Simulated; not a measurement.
# In2Se3: debugging inputs, part 2 of 3

The task, for In2Se3: alter the input in ways that users do by mistake, and trace each outcome to its cause.

DFT PBEsol, scalar-relativistic, plane waves, PAW. Earlier steps stand in the parts before.

The input of step 2, to which the differences refer:

```yaml
crystal:
  lattice:
    - [3.9754087609, 0.0, 0.0]
    - [1.986098734, 3.4440312671, 0.0]
    - [0.0164400351, 0.028333768, 9.864078364]
  atoms:
    - { symbol: In, position: [0.33315194, 0.33416877, 0.8103707] }
    - { symbol: In, position: [0.66684806, 0.66583123, 0.1896293] }
    - { symbol: Se, position: [0.0, 0.0, 0.0] }
    - { symbol: Se, position: [0.3334388, 0.33118431, 0.32365472] }
    - { symbol: Se, position: [0.6665612, 0.66881569, 0.67634528] }
basis:
  ecutwfc: 420
kpoints:
  mp_grid: { grid: [10, 10, 4] }
hamiltonian:
  xc: pbesol
scf:
  occupations: { method: gaussian, width: 0.01 }
output:
  forces: true
  stress: true
  eigenvalues: true
  populations: true
  write_density: true
  write_potential: true
  elf: true
  volumetric_format: npy
```

## Step 4: The cure for trial 1

Input file input.yaml:

```yaml
crystal:
  lattice:
    - [3.9754087609, 0.0, 0.0]
    - [1.986098734, 3.4440312671, 0.0]
    - [0.0164400351, 0.028333768, 9.864078364]
  atoms:
    - { symbol: In, position: [0.2828207124, 0.3363345795, 0.8298672433] }
    - { symbol: In, position: [0.6484221511, 0.7408216039, 0.1823156454] }
    - { symbol: Se, position: [0.0039390359, -0.0100919897, -0.0132246798] }
    - { symbol: Se, position: [0.3957641543, 0.2699631658, 0.3180983657] }
    - { symbol: Se, position: [0.5950710789, 0.6726963452, 0.6771394939] }
basis:
  ecutwfc: 420
kpoints:
  mp_grid: { grid: [6, 6, 2] }
hamiltonian:
  xc: pbesol
scf:
  occupations: { method: gaussian, width: 0.01 }
output:
  forces: true
  stress: true
  eigenvalues: true
relax:
  adjacent_minimum: "off"
  f_tol: 0.005
  max_steps: 100
  cell: { stress_tol: 0.05 }
```

Command:

```console
> dft run input.yaml --threads 1 --pin off --max-ram 2560MiB --backend cpu --events-out ev --progress --plain --runs-dir out
```

What it wrote:

```text
Warning: RAYON_NUM_THREADS=1 ignored (pool sized by the plan → 1); use --threads N
Engine: dft, x86_64-unknown-linux-gnu
Pseudopotentials: kind: paw
Pseudopotential: In, paw, valence charge 13, recommended cutoff 420 eV (normal), In.paw
Pseudopotential: Se, paw, valence charge 16, recommended cutoff 420 eV (normal), Se.paw
Functional definition: PBEsol
  exchange = pbesol_x
  correlation = pbesol_c
Crystal: 5 atoms, lattice volume = 135.053 Å³
Basis set: ecut = 420 eV, 2667 PW (Γ), exchange–correlation on 54×54×144 points (8 copies of the dense FFT grid, shifted against one another)
Bands: 45, of which v1, the nominal top of the filled ones, is band 37 counted from 1 (36 counted from 0)
Symmetry: 1 space group operations
Space group: P1 (ITA 1), of the structure as read, at distance tolerance 5.1e-5 Å
k-points: 40 of 72 (time reversal used)
Non-local potential: In, projectors of the file, l = 0: 2, l = 1: 2, l = 2: 2, l = 3: 2
Non-local potential: Se, projectors of the file, l = 0: 2, l = 1: 2, l = 2: 3, l = 3: 1
PAW form: soft (Blöchl's): semilocal exchange-correlation on the pseudo side does not see the compensation charge
PAW frozen core: In, regenerated for the run's functional, and the local potential with it (the file was generated under x = pbe(κ = 0.804, μ = 0.2195149727645171), c = pbe(β = 0.06672455060314922))
PAW frozen core: Se, regenerated for the run's functional, and the local potential with it (the file was generated under x = pbe(κ = 0.804, μ = 0.2195149727645171), c = pbe(β = 0.06672455060314922))
PAW one-centre angular grid: In, 590 points (default); XC on 64 Gauss nodes
PAW one-centre angular grid: Se, 590 points (default); XC on 64 Gauss nodes
Initial density: superposition of atomic densities (neutral atoms: chi_scale 0, normalization atom), corrected by the library's trained network
Initial wavefunctions: pseudopotential atomic-orbital guess
Functional: x = pbesol(κ = 0.804, μ = 0.12345679012345678), c = pbesol(β = 0.046)
SCF iter   1: F=—  HF=-27324.777466 eV  |F-HF|=—  |Δ(HF+E_count)|=         —  Δρ=3.99e-3  dr2=3.12e-2  ethr=1.77e-3  ⟨swp⟩=6.5  Hψ=7352  notcnv=0
preconditioner: auto → LDOS  [metal: Δε(μ)=0.007 eV  Ē_g=13.870 eV  σ=0.010 eV  W_gap=0.38  n_scr=36 (ndim 8)  ℏωp=21.2 eV  f_vac=0.124  D(μ)=2.78/eV (n_scr^D=12)  β→1.0]
SCF iter   2: F=—  HF=-27324.774760 eV  |F-HF|=—  |Δ(HF+E_count)|=   2.71e-3  Δρ=2.82e-3  dr2=2.11e-2  ethr=4.21e-5  ⟨swp⟩=4.0  Hψ=4046  notcnv=0  defer=88
SCF iter   3: F=—  HF=-27324.769123 eV  |F-HF|=—  |Δ(HF+E_count)|=   5.64e-3  Δρ=4.53e-4  dr2=1.04e-3  ethr=2.86e-5  ⟨swp⟩=2.8  Hψ=2882  notcnv=0  defer=88
SCF iter   4: F=—  HF=-27324.768970 eV  |F-HF|=—  |Δ(HF+E_count)|=   1.53e-4  Δρ=1.65e-4  dr2=5.48e-5  ethr=1.40e-6  ⟨swp⟩=2.0  Hψ=3422  notcnv=0  defer=88
SCF iter   5: F=—  HF=-27324.768967 eV  |F-HF|=—  |Δ(HF+E_count)|=   3.15e-6  Δρ=4.68e-5  dr2=4.33e-6  ethr=7.40e-8  ⟨swp⟩=2.0  Hψ=2596  notcnv=0  defer=88
SCF iter   6: F=—  HF=-27324.768967 eV  |F-HF|=—  |Δ(HF+E_count)|=   2.38e-7  Δρ=1.55e-5  dr2=4.72e-7  ethr=5.85e-9  ⟨swp⟩=2.0  Hψ=2774  notcnv=0  defer=88
SCF iter   7: F=-27324.768967 eV  HF=-27324.768967 eV  |F-HF|=6.55e-9  |Δ(HF+E_count)|=   2.75e-8  Δρ=3.87e-6  dr2=2.33e-8  ethr=1.35e-10  ⟨swp⟩=9.2  Hψ=8366  notcnv=0
SCF 1 converged in 7 iterations: F = -27324.768967 eV  dr2 = 2.33e-8
relax step   1: F+E_penalty+E_count = -27324.76896745 eV  Δ(F+E_penalty+E_count) = +0.000e0 eV  max|allowed force component| = 3.914e0 eV/Å  Δτ_max = 0.0000 Å  P = +2.409 GPa  Ω = 135.053 Å³  (7 SCF iters, dr2 threshold 1.00e-7 eV, accepted)
Crystal: 5 atoms, lattice volume = 133.297 Å³
Basis set: ecut = 420 eV, 2627 PW (Γ), exchange–correlation on 54×54×144 points (8 copies of the dense FFT grid, shifted against one another)
Initial density: handed on by an earlier stage of this run
Initial wavefunctions: those handed on with the density
iter 1 solved again at ethr=2.98e-4 eV; its pass at ethr=3.10e-3 eV (dr2=2.21e-1 eV) is discarded
SCF iter   1: F=—  HF=-27325.824726 eV  |F-HF|=—  |Δ(HF+E_count)|=         —  Δρ=1.61e-2  dr2=2.24e-1  ethr=2.98e-4  ⟨swp⟩=2.1  Hψ=9248  notcnv=0
preconditioner: auto → Resta (q_TF=auto, 2.473 Å⁻¹)  ε∞=3.3  [insulator: Δε(μ)=0.292 eV  Ē_g=13.994 eV  σ=0.010 eV  W_gap=1.00  n_scr=36 (ndim 8)  ℏωp=21.3 eV  f_vac=0.113  D(μ)=0.00/eV (n_scr^D=0)  ε∞_Penn≈3.3]
SCF iter   2: F=—  HF=-27325.744401 eV  |F-HF|=—  |Δ(HF+E_count)|=   8.03e-2  Δρ=6.31e-3  dr2=3.35e-2  ethr=2.98e-4  ⟨swp⟩=2.8  Hψ=3090  notcnv=0
SCF iter   3: F=—  HF=-27325.735254 eV  |F-HF|=—  |Δ(HF+E_count)|=   9.15e-3  Δρ=1.35e-3  dr2=2.49e-3  ethr=4.52e-5  ⟨swp⟩=3.1  Hψ=3321  notcnv=0
SCF iter   4: F=—  HF=-27325.735527 eV  |F-HF|=—  |Δ(HF+E_count)|=   2.74e-4  Δρ=4.03e-4  dr2=9.58e-4  ethr=3.36e-6  ⟨swp⟩=2.5  Hψ=3422  notcnv=0
SCF iter   5: F=—  HF=-27325.735344 eV  |F-HF|=—  |Δ(HF+E_count)|=   1.84e-4  Δρ=1.56e-4  dr2=4.34e-5  ethr=1.29e-6  ⟨swp⟩=2.0  Hψ=3201  notcnv=0
SCF iter   6: F=—  HF=-27325.735356 eV  |F-HF|=—  |Δ(HF+E_count)|=   1.23e-5  Δρ=5.33e-5  dr2=7.38e-6  ethr=5.86e-8  ⟨swp⟩=2.0  Hψ=3280  notcnv=0
SCF iter   7: F=—  HF=-27325.735356 eV  |F-HF|=—  |Δ(HF+E_count)|=   2.99e-7  Δρ=2.52e-5  dr2=1.32e-6  ethr=9.97e-9  ⟨swp⟩=2.0  Hψ=3280  notcnv=0
SCF iter   8: F=-27325.735359 eV  HF=-27325.735358 eV  |F-HF|=1.58e-7  |Δ(HF+E_count)|=   2.06e-6  Δρ=8.34e-6  dr2=2.16e-7  ethr=6.76e-10  ⟨swp⟩=5.5  Hψ=7805  notcnv=0
SCF 2 converged in 8 iterations: F = -27325.735359 eV  dr2 = 2.16e-7
relax step   2: F+E_penalty+E_count = -27325.73535858 eV  Δ(F+E_penalty+E_count) = -9.664e-1 eV  max|allowed force component| = 6.635e-1 eV/Å  Δτ_max = 0.1946 Å  P = +0.796 GPa  Ω = 133.297 Å³  energy of the carried Pulay correction = +3.496e-4 eV  (8 SCF iters, dr2 threshold 5.00e-7 eV, accepted)
Crystal: 5 atoms, lattice volume = 134.026 Å³
Basis set: ecut = 420 eV, 2641 PW (Γ), exchange–correlation on 54×54×144 points (8 copies of the dense FFT grid, shifted against one another)
iter 1 solved again at ethr=3.02e-5 eV; its pass at ethr=3.10e-3 eV (dr2=2.24e-2 eV) is discarded
SCF iter   1: F=—  HF=-27325.797931 eV  |F-HF|=—  |Δ(HF+E_count)|=         —  Δρ=5.11e-3  dr2=2.21e-2  ethr=3.02e-5  ⟨swp⟩=2.8  Hψ=9786  notcnv=0
preconditioner: auto → Resta (q_TF=auto, 2.471 Å⁻¹)  ε∞=3.3  [insulator: Δε(μ)=0.306 eV  Ē_g=13.943 eV  σ=0.010 eV  W_gap=1.00  n_scr=36 (ndim 8)  ℏωp=21.3 eV  f_vac=0.124  D(μ)=0.00/eV (n_scr^D=0)  ε∞_Penn≈3.3]
SCF iter   2: F=—  HF=-27325.790661 eV  |F-HF|=—  |Δ(HF+E_count)|=   7.27e-3  Δρ=2.20e-3  dr2=4.01e-3  ethr=2.98e-5  ⟨swp⟩=2.6  Hψ=3037  notcnv=0
SCF iter   3: F=—  HF=-27325.789656 eV  |F-HF|=—  |Δ(HF+E_count)|=   1.00e-3  Δρ=3.96e-4  dr2=2.18e-4  ethr=5.42e-6  ⟨swp⟩=2.6  Hψ=3029  notcnv=0
SCF iter   4: F=—  HF=-27325.789682 eV  |F-HF|=—  |Δ(HF+E_count)|=   2.65e-5  Δρ=8.67e-5  dr2=1.26e-5  ethr=2.95e-7  ⟨swp⟩=2.0  Hψ=3530  notcnv=0
SCF iter   5: F=—  HF=-27325.789677 eV  |F-HF|=—  |Δ(HF+E_count)|=   5.40e-6  Δρ=3.31e-5  dr2=2.16e-6  ethr=1.70e-8  ⟨swp⟩=2.0  Hψ=3280  notcnv=0
SCF iter   6: F=-27325.789678 eV  HF=-27325.789677 eV  |F-HF|=2.46e-7  |Δ(HF+E_count)|=   4.04e-7  Δρ=1.28e-5  dr2=3.78e-7  ethr=6.76e-10  ⟨swp⟩=6.2  Hψ=7877  notcnv=0
SCF 3 converged in 6 iterations: F = -27325.789678 eV  dr2 = 3.78e-7
relax step   3: F+E_penalty+E_count = -27325.78967773 eV  Δ(F+E_penalty+E_count) = -5.432e-2 eV  max|allowed force component| = 2.699e-1 eV/Å  Δτ_max = 0.0653 Å  P = +0.577 GPa  Ω = 134.026 Å³  energy of the carried Pulay correction = +2.038e-4 eV  (6 SCF iters, dr2 threshold 5.00e-7 eV, accepted)
[... 12 lines left out ...]
relax step   4: F+E_penalty+E_count = -27325.84834430 eV  Δ(F+E_penalty+E_count) = -5.867e-2 eV  max|allowed force component| = 9.634e-2 eV/Å  Δτ_max = 0.2000 Å  P = +0.122 GPa  Ω = 134.997 Å³  energy of the carried Pulay correction = +1.116e-5 eV  (7 SCF iters, dr2 threshold 5.00e-7 eV, accepted)
[... 11 lines left out ...]
relax step   5: F+E_penalty+E_count = -27325.85495105 eV  Δ(F+E_penalty+E_count) = -6.607e-3 eV  max|allowed force component| = 3.745e-2 eV/Å  Δτ_max = 0.0404 Å  P = -0.110 GPa  Ω = 134.633 Å³  energy of the carried Pulay correction = +8.312e-5 eV  (6 SCF iters, dr2 threshold 5.00e-7 eV, accepted)
[... 12 lines left out ...]
relax step   6: F+E_penalty+E_count = -27325.85696282 eV  Δ(F+E_penalty+E_count) = -2.012e-3 eV  max|allowed force component| = 3.448e-2 eV/Å  Δτ_max = 0.0398 Å  P = -0.033 GPa  Ω = 133.593 Å³  energy of the carried Pulay correction = +2.902e-4 eV  (7 SCF iters, dr2 threshold 8.76e-8 eV, accepted)
[... 11 lines left out ...]
relax step   7: F+E_penalty+E_count = -27325.85847213 eV  Δ(F+E_penalty+E_count) = -1.509e-3 eV  max|allowed force component| = 1.239e-2 eV/Å  Δτ_max = 0.0496 Å  P = -0.039 GPa  Ω = 132.905 Å³  energy of the carried Pulay correction = +4.286e-4 eV  (6 SCF iters, dr2 threshold 8.26e-8 eV, accepted)
[... 11 lines left out ...]
relax step   8: F+E_penalty+E_count = -27325.85903473 eV  Δ(F+E_penalty+E_count) = -5.626e-4 eV  max|allowed force component| = 2.097e-2 eV/Å  Δτ_max = 0.0184 Å  P = +0.014 GPa  Ω = 132.316 Å³  energy of the carried Pulay correction = +5.477e-4 eV  (6 SCF iters, dr2 threshold 4.54e-8 eV, accepted)
[... 11 lines left out ...]
relax step   9: F+E_penalty+E_count = -27325.85917058 eV  Δ(F+E_penalty+E_count) = -1.359e-4 eV  max|allowed force component| = 7.414e-4 eV/Å  Δτ_max = 0.0083 Å  P = -0.009 GPa  Ω = 132.174 Å³  energy of the carried Pulay correction = +5.765e-4 eV  (6 SCF iters, dr2 threshold 2.75e-8 eV, accepted)
Initial wavefunctions: pseudopotential atomic-orbital guess (no wavefunctions were taken with the density)
iter 1 solved again at ethr=1.94e-7 eV; its pass at ethr=3.10e-3 eV (dr2=1.43e-4 eV) is discarded
SCF iter   1: F=—  HF=-27325.857660 eV  |F-HF|=—  |Δ(HF+E_count)|=         —  Δρ=2.69e-4  dr2=2.46e-6  ethr=1.94e-7  ⟨swp⟩=3.2  Hψ=11442  notcnv=0
SCF iter   2: F=—  HF=-27325.858400 eV  |F-HF|=—  |Δ(HF+E_count)|=   7.41e-4  Δρ=1.36e-4  dr2=6.04e-7  ethr=3.33e-9  ⟨swp⟩=2.6  Hψ=2866  notcnv=0
SCF iter   3: F=—  HF=-27325.858641 eV  |F-HF|=—  |Δ(HF+E_count)|=   2.41e-4  Δρ=1.54e-5  dr2=3.61e-8  ethr=8.17e-10  ⟨swp⟩=2.2  Hψ=2283  notcnv=0
SCF iter   4: F=—  HF=-27325.858644 eV  |F-HF|=—  |Δ(HF+E_count)|=   2.96e-6  Δρ=1.34e-6  dr2=1.84e-9  ethr=4.88e-11  ⟨swp⟩=2.0  Hψ=3280  notcnv=0
SCF iter   5: F=—  HF=-27325.858644 eV  |F-HF|=—  |Δ(HF+E_count)|=   1.40e-8  Δρ=3.70e-7  dr2=3.07e-10  ethr=2.48e-12  ⟨swp⟩=2.0  Hψ=3280  notcnv=0
SCF iter   6: F=—  HF=-27325.858644 eV  |F-HF|=—  |Δ(HF+E_count)|=  3.57e-10  Δρ=1.82e-7  dr2=1.07e-10  ethr=1.00e-12  ⟨swp⟩=2.2  Hψ=2353  notcnv=0
SCF iter   7: F=-27325.858644 eV  HF=-27325.858644 eV  |F-HF|=2.55e-11  |Δ(HF+E_count)|=  1.78e-10  Δρ=6.35e-8  dr2=1.06e-11  ethr=1.00e-12  ⟨swp⟩=4.0  Hψ=6153  notcnv=0
SCF 10 converged in 7 iterations: F = -27325.858644 eV  dr2 = 1.06e-11
relax step  10: F+E_penalty+E_count = -27325.85864424 eV  Δ(F+E_penalty+E_count) = +5.263e-4 eV  max|allowed force component| = 6.911e-4 eV/Å  Δτ_max = 0.0000 Å  P = -0.012 GPa  Ω = 132.174 Å³  stress off target by 1.76e-2 GPa  SCF on the basis re-selected at this cell (its energy is not comparable with the rows above)  (7 SCF iters)
basis re-selected at this cell: Δ(F+E_penalty+E_count) = +5.263e-4 eV, ΔP = -0.003 GPa vs the last step (what re-selecting the basis moved, of the pressure what is left beyond the Pulay correction that the steps carried, after the strain that the cell walked since its last selection, with what the two solves' SCF thresholds leave and, on support functions, any second-order correction that the steps lacked; it is no measure of the basis error at this ecutwfc). This SCF's stress stands 1.76e-2 GPa from its target on what of the cell is left free (relax.cell.stress_tol is 5.00e-2 GPa) and its largest allowed force component is 6.91e-4 eV/Å (relax.f_tol is 5.00e-3 eV/Å): within both
SCF converged after 7 iterations
Free energy (F): -27325.858644 eV
Harris-Foulkes:  -27325.858644 eV  (|F-HF|=2.55e-11)
Internal energy: -27325.858644 eV  (E = F + TS)
E sigma→0 (E₀):  -27325.858644 eV
Fermi energy:    7.694129 eV
--- Per-component energies (eV) ---
  E_band       = -1252.275232
  E_kinetic    = 843.048323
  E_local      = -10245.895009  (includes V_loc(G=0)·N_el)
  E_nonlocal   = -1039.278075
  E_hartree    = 4819.800786
  E_xc         = -735.617347
  E_vxc        = -492.519933  (∫ρ·V_xc dr)
  E_paw        = -13774.978001  (= ΣΔE_a)
  E_vpaw       = 42.769497  (= ΣTr[D̂ρ^β])
  E_aug_tail   = -0.001739  (compensation charges beyond the density's cutoff)
  E_ewald      = -7196.434738
  E_core_change = 3.497156  (= ΣΔE_core)
  E_smearing   = -0.000000  (= −TS)
  E_closure    = -0.000000  (closes the sum)
  Σ components = -27325.858644   (vs F -27325.858644, Δ=0.00e0)
--- Forces (eV/Å), atoms counted from 1 ---
  atom   1  In     0.00011176     0.00060090     0.00011998
  atom   2  In    -0.00069112     0.00006824    -0.00063936
  atom   3  Se     0.00030299    -0.00030410     0.00005436
  atom   4  Se    -0.00014517     0.00018553     0.00002406
  atom   5  Se     0.00042160    -0.00055064     0.00044106
  max |Σ_I F_I| component: 1.06e-7 eV/Å
--- Stress (GPa, compression-positive) ---
       -0.011468      -0.002647       0.003017
       -0.002647      -0.010669       0.003077
        0.003017       0.003077      -0.012837
  P = ⅓ Tr σ = -0.0117 GPa (-0.117 kbar)
--- Band table (eV; the first three rows and the last of 40) ---
  k-point 0: bands = ["-39.5135", "-39.5099", "-39.5056", "-39.4888", "-39.4880", "-39.3427", "-39.3420", "-39.3383", "-39.3376", "-39.3169", "-39.3162", "-39.2957", "-39.2952", "-39.2917", "-39.2911", "-6.7137", "-6.6307", "-6.5982", "-6.5888", "-6.5802", "-6.5797", "-6.5139", "-6.5131", "-6.4863", "-6.4858", "-5.8051", "-5.1464", "-4.7349", "2.0705", "3.6926", "6.4331", "6.6233", "6.9107", "7.0117", "7.1837", "7.2612", "7.2789", "8.1576", "10.0953", "10.5223", "12.5343", "12.7214", "12.9701", "13.1702", "13.4667"]
  k-point 1: bands = ["-39.5135", "-39.5099", "-39.5056", "-39.4888", "-39.4880", "-39.3427", "-39.3420", "-39.3383", "-39.3376", "-39.3169", "-39.3162", "-39.2957", "-39.2952", "-39.2917", "-39.2911", "-6.7135", "-6.6305", "-6.5988", "-6.5880", "-6.5803", "-6.5799", "-6.5139", "-6.5132", "-6.4863", "-6.4858", "-5.7297", "-5.3485", "-4.5920", "1.8136", "4.3857", "6.0421", "6.5065", "6.6317", "6.8117", "7.0057", "7.2307", "7.3618", "9.4280", "9.6227", "10.4078", "12.5126", "12.6394", "13.1238", "13.2806", "13.5714"]
  k-point 2: bands = ["-39.5135", "-39.5099", "-39.5056", "-39.4888", "-39.4880", "-39.3426", "-39.3419", "-39.3382", "-39.3376", "-39.3169", "-39.3162", "-39.2957", "-39.2952", "-39.2917", "-39.2911", "-6.8071", "-6.7286", "-6.6028", "-6.5828", "-6.5493", "-6.5453", "-6.5222", "-6.5058", "-6.4958", "-6.4799", "-5.6049", "-4.8943", "-4.4964", "2.1558", "3.4920", "5.2632", "5.5460", "6.0617", "6.2350", "6.7984", "7.1252", "7.3179", "9.4452", "10.1941", "11.5457", "12.2901", "12.3742", "13.0807", "13.6356", "14.2351"]
  k-point 39: bands = ["-39.5136", "-39.5097", "-39.5054", "-39.4889", "-39.4878", "-39.3424", "-39.3417", "-39.3383", "-39.3376", "-39.3169", "-39.3161", "-39.2957", "-39.2952", "-39.2915", "-39.2909", "-7.0156", "-6.8976", "-6.6742", "-6.5957", "-6.5617", "-6.5428", "-6.4870", "-6.4695", "-6.4383", "-6.4372", "-4.6335", "-4.0372", "-3.7938", "1.4461", "2.4403", "3.2723", "4.7887", "4.9737", "5.3824", "5.7054", "6.3790", "7.2673", "8.5389", "9.4543", "10.4805", "12.3856", "12.4297", "13.1967", "13.6099", "15.0020"]
--- Relaxed structure (9 steps of the walk, 9 accepted, 1 SCFs on fresh bases) ---
  F+E_penalty+E_count = -27325.85864424 eV   max|allowed force component| = 6.911e-4 eV/Å   (the final SCF, on the basis selected at the relaxed cell)
  cell:  # Å, volume = 132.1742 Å³
    - [3.9436600798835846, -0.054979127900064054, 0.0059465228520688565]
    - [1.9226069358279196, 3.444121934632705, 0.0030754441208164732]
    - [0.03067184257538123, 0.028632664405096476, 9.6561502337813]
  atoms:
    - { symbol: In, position: [0.2786194311469812, 0.35067089428455867, 0.8022174497196962] }
    - { symbol: In, position: [0.6369335420410568, 0.7081410729530143, 0.19545629476941767] }
    - { symbol: Se, position: [0.08663594233343937, -0.09963824076837237, -0.0011496272911799765] }
    - { symbol: Se, position: [0.2964594980906829, 0.3591139169007852, 0.3320981403797192] }
    - { symbol: Se, position: [0.6273687189878399, 0.6914360613300146, 0.665573810922347] }
```

It took 69 s on 1 thread of AMD EPYC 9R45 (Zen 5), shared host; peak memory 0.55 GiB.

Relaxation path:

| step | E - E(step 1) (eV/cell) | largest force component (eV/Å) | pressure (GPa) | volume (Å³) |
| --- | --- | --- | --- | --- |
| 1 | 0.0000 | 3.9141 | 2.41 | 135.05 |
| 2 | -0.9664 | 0.6635 | 0.80 | 133.30 |
| 3 | -1.0207 | 0.2699 | 0.58 | 134.03 |
| 4 | -1.0794 | 0.0963 | 0.12 | 135.00 |
| 5 | -1.0860 | 0.0374 | -0.11 | 134.63 |
| 6 | -1.0880 | 0.0345 | -0.03 | 133.59 |
| 7 | -1.0895 | 0.0124 | -0.04 | 132.90 |
| 8 | -1.0901 | 0.0210 | 0.01 | 132.32 |
| 9 | -1.0902 | 0.0007 | -0.01 | 132.17 |
| 10 | -1.0897 | 0.0007 | -0.01 | 132.17 |

Step 1 is the start. Step 10 repeats the geometry before it on a plane-wave basis chosen anew for that cell, so its energy need not be comparable with the rows above.

|  | before | after | change |
| --- | --- | --- | --- |
| a (Å) | 3.975 | 3.944 | -0.8 % |
| b (Å) | 3.976 | 3.944 | -0.8 % |
| c (Å) | 9.864 | 9.656 | -2.1 % |
| α (°) | 89.81 | 89.72 | -0.1 % |
| β (°) | 89.90 | 89.73 | -0.2 % |
| γ (°) | 60.03 | 61.63 | +2.7 % |
| volume (Å³/atom) | 27.01 | 26.43 | -2.1 % |
| shortest distance (Å) | 2.265 | 2.622 | +15.8 % |
| space group (0.01 Å) | P1 | C2 | changed |

Result: -5465.1717 eV/atom at zero smearing, volume 26.43 Å³/atom and a gap of 0.63 eV on the mesh.

[end of part 2 of 3]
